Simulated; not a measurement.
# AlN: a line through an energy map

One line of a two-coordinate grid on AlN (P6_3mc, No. 186; 8 atoms in the cell): amplitude of mode 15 (668 cm⁻¹) is varied, at amplitude of mode 4 (239 cm⁻¹) = −0.029 Å.

Method: DFT LDA, scalar-relativistic, plane waves, PAW.

1 further run of the same task is left out (set aside as unsound or not needed). Runs told in other sessions of the task aren't counted.

## 1. The starting structure

Symmetry: P6_3mc, No. 186, hexagonal system. The conventional cell has a = 3.089 Å, b = 3.089 Å, c = 4.944 Å, α = 90.00°, β = 90.00°, γ = 120.00°. Al (site symmetry 3m) is surrounded by 4 N at 1.88 to 1.89 Å. Around N (site symmetry 3m) lie 4 Al at 1.88 to 1.89 Å.

Coordinates:

```xyz
4
Lattice="3.0886 0.0000 0.0000 -1.5443 2.6748 0.0000 0.0000 0.0000 4.9436" Properties=species:S:1:pos:R:3 pbc="T T T"
Al    0.0000    1.7832    0.0075
Al    1.5443    0.8916    2.4793
N     0.0000    1.7832    1.8958
N     1.5443    0.8916    4.3676
```

It is the result of an earlier relaxation at this level (volume 10.21 Å³/atom; gap on the mesh: 4.42 eV).

## 2. The scan

The energy is mapped over two normal modes frozen in (zone-centre modes of the cell shown, which folds in the wave vector (0, 1/2, 1/2) of the primitive cell).

First coordinate, amplitude of mode 4 (239 cm⁻¹), largest displacement: 7 values from −0.086 Å. Second coordinate, amplitude of mode 15 (668 cm⁻¹), largest displacement: 7 values from −0.068 Å.

Nothing else is relaxed (the cell and all other modes fixed). Energies count from the relaxed high-symmetry cell. Points are written as (first, second).

The modes come from a phonon run on the reference cell, made beforehand.

The patterns, per unit of each coordinate (Å):

| atom | x1 | y1 | z1 | x2 | y2 | z2 |
| --- | --- | --- | --- | --- | --- | --- |
| Al1 | 1.000 | 0.000 | 0.000 | 0.000 | 0.463 | 0.000 |
| Al2 | 1.000 | 0.000 | 0.000 | 0.000 | 0.463 | 0.000 |
| Al3 | -1.000 | 0.000 | 0.000 | 0.000 | -0.463 | 0.000 |
| Al4 | -1.000 | 0.000 | 0.000 | 0.000 | -0.463 | 0.000 |
| N5 | -0.893 | 0.000 | 0.000 | 0.000 | 1.000 | -0.001 |
| N6 | -0.893 | 0.000 | 0.000 | 0.000 | 1.000 | -0.001 |
| N7 | 0.893 | 0.000 | 0.000 | 0.000 | -1.000 | -0.001 |
| N8 | 0.893 | 0.000 | 0.000 | 0.000 | -1.000 | -0.001 |

## 3. Grid point (−0.029 Å, −0.068 Å)

input.yaml

```yaml
crystal:
  lattice:
    - [-3.0886152975, 0.0, 0.0]
    - [0.0, 5.3496386204, 0.0]
    - [1.5443076488, -2.6748193102, -4.9435842666]
  atoms:
    - { symbol: Al, position: [1.0085348615, 0.3266874688, 0.9984853431] }
    - { symbol: Al, position: [0.5085348615, 0.8266874688, 0.9984853431] }
    - { symbol: Al, position: [0.2399504816, 0.9217978744, 0.4984853431] }
    - { symbol: Al, position: [0.7399504816, 0.4217978744, 0.4984853431] }
    - { symbol: "N", position: [0.7999607402, 0.128876582, 0.6165087653] }
    - { symbol: "N", position: [0.2999607402, 0.628876582, 0.6165087653] }
    - { symbol: "N", position: [0.0665480251, 0.7376321833, 0.1165087653] }
    - { symbol: "N", position: [0.5665480251, 0.2376321833, 0.1165087653] }
basis:
  ecutwfc: 520.0
kpoints:
  mp_grid: { grid: [8, 8, 8] }
hamiltonian:
  xc: lda
  pseudopotentials: { kind: paw, paw: { folder: soft_1 } }
scf:
  occupations: { method: gaussian, width: 0.05 }
output:
  forces: true
  stress: true
  eigenvalues: true
```

Run with:

```
> dft run input.yaml --threads 2 --pin off --max-ram 4096MiB --backend cpu --events-out ev --progress --plain --runs-dir out
```

Standard output, cut to the lines that bear on the results:

```text
Warning: <dir> the record states the generating functional pbe (its physics header spells it `PBE`), which answers neither for hamiltonian.xc's functional nor for the lda family's — results may be inconsistent (PPs are generated against a specific XC)
[...]
Warning: RAYON_NUM_THREADS=2 ignored (pool sized by the plan → 2); use --threads N
[...]
Pseudopotentials: kind: paw
Pseudopotential: Al, paw, valence charge 3, recommended cutoff 420 eV (normal), <dir>
Pseudopotential: N, paw, valence charge 5, recommended cutoff 420 eV (normal), <dir>
Functional definition: SPW92
[...]
Crystal: 8 atoms, lattice volume = 81.683 Å³
Basis set: ecut = 520 eV, 2223 PW (Γ)
Bands: 24, of which v1, the nominal top of the filled ones, is band 16 counted from 1 (15 counted from 0)
Symmetry: 4 space group operations
Space group: P21 (ITA 4), of the structure as read, at distance tolerance 4.3e-5 Å
k-points: 150 of 512 (time reversal used)
[...]
SCF iter   1: F=—  HF=-3565.410973 eV  |F-HF|=—  |Δ(HF+E_count)|=         —  Δρ=1.39e-1  dr2=1.90e1  ethr=3.10e-3  ⟨swp⟩=6.7  Hψ=19460  notcnv=0  defer=6
[...]
SCF iter   7: F=-3559.159692 eV  HF=-3559.159692 eV  |F-HF|=6.90e-10  |Δ(HF+E_count)|=   1.44e-8  Δρ=1.89e-6  dr2=1.56e-9  ethr=1.90e-10  ⟨swp⟩=2.0  Hψ=11258  notcnv=0
[...]
SCF converged after 7 iterations
Free energy (F): -3559.159692 eV
[...]
E sigma→0 (E₀):  -3559.159692 eV
Fermi energy:    9.292974 eV
[...]
--- Forces (eV/Å), atoms counted from 1 ---
  atom   1  Al     0.18368475     1.15633580     0.14849347
  atom   2  Al     0.18368475     1.15633580     0.14849347
  atom   3  Al    -0.18368475    -1.15633580     0.14849347
  atom   4  Al    -0.18368475    -1.15633580     0.14849347
  atom   5  N     -0.07224240     1.30734037    -0.14849920
  atom   6  N     -0.07224240     1.30734037    -0.14849920
  atom   7  N      0.07224240    -1.30734037    -0.14849920
  atom   8  N      0.07224240    -1.30734037    -0.14849920
[...]
--- Stress (GPa, compression-positive) ---
        9.255964       0.044479       0.000000
        0.044478      -5.786080       0.000000
        0.000000       0.000000       0.532408
  P = ⅓ Tr σ = 1.3341 GPa (13.341 kbar)
--- Band table (eV; the first three rows and the last of 150) ---
  k-point 0: bands = ["-8.0710", "-5.7874", "-5.6043", "-5.6043", "0.9526", "1.5221", "1.5221", "5.3917", "5.3917", "5.5614", "5.5614", "5.9443", "6.4655", "6.7210", "6.9822", "7.1097", "11.4762", "12.6183", "12.6183", "13.8122", "16.1917", "16.1917", "17.6338"]
[...]
```

Wall time 31 s (2 threads of Arm Neoverse N1, shared host); peak memory 0.54 GiB.

That is 280 meV from the zero.

## 4. Variant: symmetry.detect false, xc pbe, n_extra_bands 1, ecutwfc left out

input.yaml, as its differences from that of step 3:

```diff
@@ -14,4 +14,3 @@
     - { symbol: "N", position: [0.5665480251, 0.2376321833, 0.1165087653] }
-basis:
-  ecutwfc: 520.0
+  symmetry: { detect: false }
 kpoints:
@@ -19,3 +18,3 @@
 hamiltonian:
-  xc: lda
+  xc: pbe
   pseudopotentials: { kind: paw, paw: { folder: soft_1 } }
@@ -23,5 +22,6 @@
   occupations: { method: gaussian, width: 0.05 }
+  n_extra_bands: 1
 output:
   forces: true
+  eigenvalues: true
   stress: true
-  eigenvalues: true
```

Run with:

```
> dft run input.yaml --threads 2 --pin off --max-ram 4096MiB --backend cpu --events-out ev --progress --plain --runs-dir out
```

Standard output, cut to the lines that bear on the results:

```text
Warning: RAYON_NUM_THREADS=2 ignored (pool sized by the plan → 2); use --threads N
scf.n_extra_bands = 1 over 16 filled bands (N_el = 32.0): the run solves 17 bands
[...]
[... 3 set-up lines as earlier in the session ...]
Functional definition: PBE
[...]
Crystal: 8 atoms, lattice volume = 81.683 Å³
Basis set: ecut = 420 eV, 1581 PW (Γ), exchange–correlation on 48×72×80 points (8 copies of the dense FFT grid, shifted against one another)
Bands: 17, of which v1, the nominal top of the filled ones, is band 16 counted from 1 (15 counted from 0)
Symmetry: 1 space group operations
k-points: 260 of 512 (time reversal used)
[...]
SCF iter   1: F=—  HF=-3702.783281 eV  |F-HF|=—  |Δ(HF+E_count)|=         —  Δρ=1.45e-1  dr2=2.04e1  ethr=3.10e-3  ⟨swp⟩=6.6  Hψ=24413  notcnv=0
[...]
Free energy (F): -3696.658631 eV
[...]
E sigma→0 (E₀):  -3696.658631 eV
Fermi energy:    9.577876 eV
[...]
--- Forces (eV/Å), atoms counted from 1 ---
  atom   1  Al     0.18244608     1.20850166     0.14415753
  atom   2  Al     0.18245076     1.20856253     0.14423920
  atom   3  Al    -0.18244693    -1.20857453     0.14419255
  atom   4  Al    -0.18244873    -1.20848455     0.14417994
  atom   5  N     -0.06676925     1.35422099    -0.14419529
  atom   6  N     -0.06677340     1.35420217    -0.14417291
  atom   7  N      0.06676865    -1.35420864    -0.14415327
  atom   8  N      0.06677272    -1.35421689    -0.14421332
[...]
--- Stress (GPa, compression-positive) ---
       18.665748       0.047149      -0.000002
        0.047134       2.315154       0.000002
       -0.000002       0.000002       9.054619
  P = ⅓ Tr σ = 10.0118 GPa (100.118 kbar)
--- Band table (eV; the first three rows and the last of 260) ---
  k-point 0: bands = ["-7.9266", "-5.7167", "-5.5408", "-5.5408", "1.3006", "1.8692", "1.8692", "5.7022", "5.7023", "5.8693", "5.8693", "6.2484", "6.7661", "7.0186", "7.2794", "7.4077", "11.7481"]
[...]
```

Run time: 42 s. Hardware: 2 threads of Arm Neoverse N1, shared host; peak memory 0.53 GiB.

| run | ending | energy change | pressure (GPa) | gap (eV) | force (eV/Å) | cycles | time |
| --- | --- | --- | --- | --- | --- | --- | --- |
| step 3 | converged | - | 1.3 | 4.37 | 1.32 | 7 | 31 s |
| variant | converged | not comparable | 10.0 | 4.34 | 1.36 | 7 | 42 s |

A change of functional puts the total energy on another scale; the pressure goes from 1.3 to 10.0 GPa, the gap on the mesh goes from 4.37 to 4.34 eV and the largest force goes from 1.32 to 1.36 eV/Å. The cutoff changed too.

## 5. The run at (−0.029 Å, −0.045 Å)

input.yaml

```yaml
crystal:
  lattice:
    - [-3.0886152975, 0.0, 0.0]
    - [0.0, 5.3496386204, 0.0]
    - [1.5443076488, -2.6748193102, -4.9435842666]
  atoms:
    - { symbol: Al, position: [1.0085337999, 0.3286521391, 0.9984832199] }
    - { symbol: Al, position: [0.5085337999, 0.8286521391, 0.9984832199] }
    - { symbol: Al, position: [0.23994942, 0.9198310809, 0.4984832199] }
    - { symbol: Al, position: [0.73994942, 0.4198310809, 0.4984832199] }
    - { symbol: "N", position: [0.7999627852, 0.1331219026, 0.6165128553] }
    - { symbol: "N", position: [0.2999627852, 0.6331219026, 0.6165128553] }
    - { symbol: "N", position: [0.0665500701, 0.7333909527, 0.1165128553] }
    - { symbol: "N", position: [0.5665500701, 0.2333909527, 0.1165128553] }
basis:
  ecutwfc: 520.0
kpoints:
  mp_grid: { grid: [8, 8, 8] }
hamiltonian:
  xc: lda
  pseudopotentials: { kind: paw, paw: { folder: soft_1 } }
scf:
  occupations: { method: gaussian, width: 0.05 }
output:
  forces: true
  stress: true
  eigenvalues: true
```

Run with:

```
> dft run input.yaml --threads 2 --pin off --max-ram 4096MiB --backend cpu --events-out ev --progress --plain --runs-dir out
```

Standard output, cut to the lines that bear on the results:

```text
Warning: <dir> the record states the generating functional pbe (its physics header spells it `PBE`), which answers neither for hamiltonian.xc's functional nor for the lda family's — results may be inconsistent (PPs are generated against a specific XC)
[...]
Warning: RAYON_NUM_THREADS=2 ignored (pool sized by the plan → 2); use --threads N
[...]
[... 4 set-up lines as earlier in the session ...]
[...]
Crystal: 8 atoms, lattice volume = 81.683 Å³
Basis set: ecut = 520 eV, 2223 PW (Γ)
Bands: 24, of which v1, the nominal top of the filled ones, is band 16 counted from 1 (15 counted from 0)
[... 2 set-up lines as earlier in the session ...]
k-points: 150 of 512 (time reversal used)
[...]
SCF iter   1: F=—  HF=-3565.488909 eV  |F-HF|=—  |Δ(HF+E_count)|=         —  Δρ=1.38e-1  dr2=1.88e1  ethr=3.10e-3  ⟨swp⟩=6.7  Hψ=19417  notcnv=0  defer=6
[...]
SCF iter   7: F=-3559.303181 eV  HF=-3559.303181 eV  |F-HF|=8.61e-10  |Δ(HF+E_count)|=   1.05e-8  Δρ=1.88e-6  dr2=1.67e-9  ethr=1.48e-10  ⟨swp⟩=2.0  Hψ=10773  notcnv=0
[...]
SCF converged after 7 iterations
Free energy (F): -3559.303181 eV
[...]
E sigma→0 (E₀):  -3559.303181 eV
Fermi energy:    9.298280 eV
[...]
--- Forces (eV/Å), atoms counted from 1 ---
  atom   1  Al     0.17659256     0.82175544     0.07183055
  atom   2  Al     0.17659256     0.82175544     0.07183055
  atom   3  Al    -0.17659256    -0.82175544     0.07183055
  atom   4  Al    -0.17659256    -0.82175544     0.07183055
  atom   5  N     -0.07358683     0.92476460    -0.07184003
  atom   6  N     -0.07358683     0.92476460    -0.07184003
  atom   7  N      0.07358683    -0.92476460    -0.07184003
  atom   8  N      0.07358683    -0.92476460    -0.07184003
[...]
--- Stress (GPa, compression-positive) ---
        5.880859      -0.002500       0.000000
       -0.002500      -4.326400      -0.000000
        0.000000      -0.000000       0.241523
  P = ⅓ Tr σ = 0.5987 GPa (5.987 kbar)
--- Band table (eV; the first three rows and the last of 150) ---
[... band rows left out ...]
[...]
```

It took 31 s on 2 threads of Arm Neoverse N1, shared host; peak memory 0.54 GiB.

On the map this point reads 137 meV.

## 6. Point (−0.029 Å, −0.023 Å)

input.yaml

```yaml
crystal:
  lattice:
    - [-3.0886152975, 0.0, 0.0]
    - [0.0, 5.3496386204, 0.0]
    - [1.5443076488, -2.6748193102, -4.9435842666]
  atoms:
    - { symbol: Al, position: [1.008532743, 0.3306081544, 0.998481106] }
    - { symbol: Al, position: [0.508532743, 0.8306081544, 0.998481106] }
    - { symbol: Al, position: [0.2399483631, 0.9178729516, 0.498481106] }
    - { symbol: Al, position: [0.7399483631, 0.4178729516, 0.498481106] }
    - { symbol: "N", position: [0.7999648212, 0.1373485213, 0.6165169272] }
    - { symbol: "N", position: [0.2999648212, 0.6373485213, 0.6165169272] }
    - { symbol: "N", position: [0.0665521061, 0.7291684059, 0.1165169272] }
    - { symbol: "N", position: [0.5665521061, 0.2291684059, 0.1165169272] }
basis:
  ecutwfc: 520.0
kpoints:
  mp_grid: { grid: [8, 8, 8] }
hamiltonian:
  xc: lda
  pseudopotentials: { kind: paw, paw: { folder: soft_1 } }
scf:
  occupations: { method: gaussian, width: 0.05 }
output:
  forces: true
  stress: true
  eigenvalues: true
```

Run with:

```
> dft run input.yaml --threads 2 --pin off --max-ram 4096MiB --backend cpu --events-out ev --progress --plain --runs-dir out
```

Standard output, cut to the lines that bear on the results:

```text
[...]
SCF converged after 7 iterations
Free energy (F): -3559.394247 eV
[...]
E sigma→0 (E₀):  -3559.394247 eV
Fermi energy:    9.301754 eV
[...]
--- Forces (eV/Å), atoms counted from 1 ---
  atom   1  Al     0.16981519     0.44031692     0.02317371
  atom   2  Al     0.16981519     0.44031692     0.02317371
  atom   3  Al    -0.16981519    -0.44031692     0.02317371
  atom   4  Al    -0.16981519    -0.44031692     0.02317371
  atom   5  N     -0.07477234     0.49244339    -0.02319142
  atom   6  N     -0.07477234     0.49244339    -0.02319142
  atom   7  N      0.07477234    -0.49244339    -0.02319142
  atom   8  N      0.07477234    -0.49244339    -0.02319142
[...]
--- Stress (GPa, compression-positive) ---
        2.777738      -0.047740       0.000000
       -0.047740      -2.425676      -0.000000
        0.000000      -0.000000       0.055564
  P = ⅓ Tr σ = 0.1359 GPa (1.359 kbar)
--- Band table (eV; the first three rows and the last of 150) ---
  k-point 0: bands = ["-8.0649", "-5.7805", "-5.5823", "-5.5823", "0.9586", "1.4121", "1.4121", "5.5117", "5.5117", "5.6764", "5.6764", "6.1197", "6.2987", "6.8049", "6.9243", "7.1006", "11.5029", "12.4445", "12.4445", "13.8285", "16.2755", "16.2755", "17.7256"]
[...]
```

Run time: 30 s. Hardware: 2 threads of Arm Neoverse N1, shared host; peak memory 0.54 GiB.

That is 46 meV from the zero.

## 7. Point (−0.029 Å, 0.000 Å)

input.yaml

```yaml
crystal:
  lattice:
    - [-3.0886152975, 0.0, 0.0]
    - [0.0, 5.3496386204, 0.0]
    - [1.5443076488, -2.6748193102, -4.9435842666]
  atoms:
    - { symbol: Al, position: [1.0085316813, 0.3325728247, 0.9984789828] }
    - { symbol: Al, position: [0.5085316813, 0.8325728247, 0.9984789828] }
    - { symbol: Al, position: [0.2399473015, 0.9159061581, 0.4984789828] }
    - { symbol: Al, position: [0.7399473015, 0.4159061581, 0.4984789828] }
    - { symbol: "N", position: [0.7999668661, 0.1415938419, 0.6165210172] }
    - { symbol: "N", position: [0.2999668661, 0.6415938419, 0.6165210172] }
    - { symbol: "N", position: [0.0665541511, 0.7249271753, 0.1165210172] }
    - { symbol: "N", position: [0.5665541511, 0.2249271753, 0.1165210172] }
basis:
  ecutwfc: 520.0
kpoints:
  mp_grid: { grid: [8, 8, 8] }
hamiltonian:
  xc: lda
  pseudopotentials: { kind: paw, paw: { folder: soft_1 } }
scf:
  occupations: { method: gaussian, width: 0.05 }
output:
  forces: true
  stress: true
  eigenvalues: true
```

Run with:

```
> dft run input.yaml --threads 2 --pin off --max-ram 4096MiB --backend cpu --events-out ev --progress --plain --runs-dir out
```

Standard output, cut to the lines that bear on the results:

```text
[...]
SCF converged after 7 iterations
Free energy (F): -3559.426666 eV
[...]
E sigma→0 (E₀):  -3559.426666 eV
Fermi energy:    9.302994 eV
[...]
--- Forces (eV/Å), atoms counted from 1 ---
  atom   1  Al     0.16327897     0.00389809     0.00573636
  atom   2  Al     0.16327897     0.00389809     0.00573636
  atom   3  Al    -0.16327897    -0.00389809     0.00573636
  atom   4  Al    -0.16327897    -0.00389809     0.00573636
  atom   5  N     -0.07584172     0.00157056    -0.00576144
  atom   6  N     -0.07584172     0.00157056    -0.00576144
  atom   7  N      0.07584172    -0.00157056    -0.00576144
  atom   8  N      0.07584172    -0.00157056    -0.00576144
[...]
--- Stress (GPa, compression-positive) ---
       -0.076691      -0.091187      -0.000000
       -0.091187       0.006500      -0.000000
       -0.000000      -0.000000      -0.011065
  P = ⅓ Tr σ = -0.0271 GPa (-0.271 kbar)
--- Band table (eV; the first three rows and the last of 150) ---
  k-point 0: bands = ["-8.0641", "-5.7796", "-5.5752", "-5.5752", "0.9595", "1.3609", "1.3609", "5.5684", "5.5684", "5.7283", "5.7283", "6.1958", "6.2233", "6.8218", "6.9111", "7.0998", "11.5062", "12.3632", "12.3632", "13.8304", "16.3032", "16.3032", "17.7396"]
[...]
```

Wall time 30 s (2 threads of Arm Neoverse N1, shared host); peak memory 0.54 GiB.

Energy on the map's scale: 13 meV.

## 8. Grid point (−0.029 Å, 0.023 Å)

input.yaml

```yaml
crystal:
  lattice:
    - [-3.0886152975, 0.0, 0.0]
    - [0.0, 5.3496386204, 0.0]
    - [1.5443076488, -2.6748193102, -4.9435842666]
  atoms:
    - { symbol: Al, position: [1.0085306197, 0.334537495, 0.9984768596] }
    - { symbol: Al, position: [0.5085306197, 0.834537495, 0.9984768596] }
    - { symbol: Al, position: [0.2399462398, 0.9139393646, 0.4984768596] }
    - { symbol: Al, position: [0.7399462398, 0.4139393646, 0.4984768596] }
    - { symbol: "N", position: [0.7999689111, 0.1458391625, 0.6165251072] }
    - { symbol: "N", position: [0.2999689111, 0.6458391625, 0.6165251072] }
    - { symbol: "N", position: [0.066556196, 0.7206859447, 0.1165251072] }
    - { symbol: "N", position: [0.566556196, 0.2206859447, 0.1165251072] }
basis:
  ecutwfc: 520.0
kpoints:
  mp_grid: { grid: [8, 8, 8] }
hamiltonian:
  xc: lda
  pseudopotentials: { kind: paw, paw: { folder: soft_1 } }
scf:
  occupations: { method: gaussian, width: 0.05 }
output:
  forces: true
  stress: true
  eigenvalues: true
```

Run with:

```
> dft run input.yaml --threads 2 --pin off --max-ram 4096MiB --backend cpu --events-out ev --progress --plain --runs-dir out
```

Standard output, cut to the lines that bear on the results:

```text
[...]
SCF converged after 7 iterations
Free energy (F): -3559.392140 eV
[...]
E sigma→0 (E₀):  -3559.392140 eV
Fermi energy:    9.301729 eV
[...]
--- Forces (eV/Å), atoms counted from 1 ---
  atom   1  Al     0.15698869    -0.49165341     0.02387470
  atom   2  Al     0.15698869    -0.49165341     0.02387470
  atom   3  Al    -0.15698869     0.49165341     0.02387470
  atom   4  Al    -0.15698869     0.49165341     0.02387470
  atom   5  N     -0.07683395    -0.55198244    -0.02388642
  atom   6  N     -0.07683395    -0.55198244    -0.02388642
  atom   7  N      0.07683395     0.55198244    -0.02388642
  atom   8  N      0.07683395     0.55198244    -0.02388642
[...]
--- Stress (GPa, compression-positive) ---
       -2.667137      -0.132218      -0.000000
       -0.132218       3.042953      -0.000000
       -0.000000      -0.000000       0.061195
  P = ⅓ Tr σ = 0.1457 GPa (1.457 kbar)
--- Band table (eV; the first three rows and the last of 150) ---
  k-point 0: bands = ["-8.0649", "-5.7805", "-5.5710", "-5.5710", "0.9586", "1.3130", "1.3130", "5.6220", "5.6220", "5.7754", "5.7754", "6.1218", "6.2963", "6.8050", "6.9247", "7.1004", "11.5030", "12.2868", "12.2868", "13.8280", "16.3208", "16.3208", "17.7274"]
[...]
```

It took 31 s on 2 threads of Arm Neoverse N1, shared host; peak memory 0.54 GiB.

That is 48 meV from the zero.

(Part 1 of 2 ends here.)
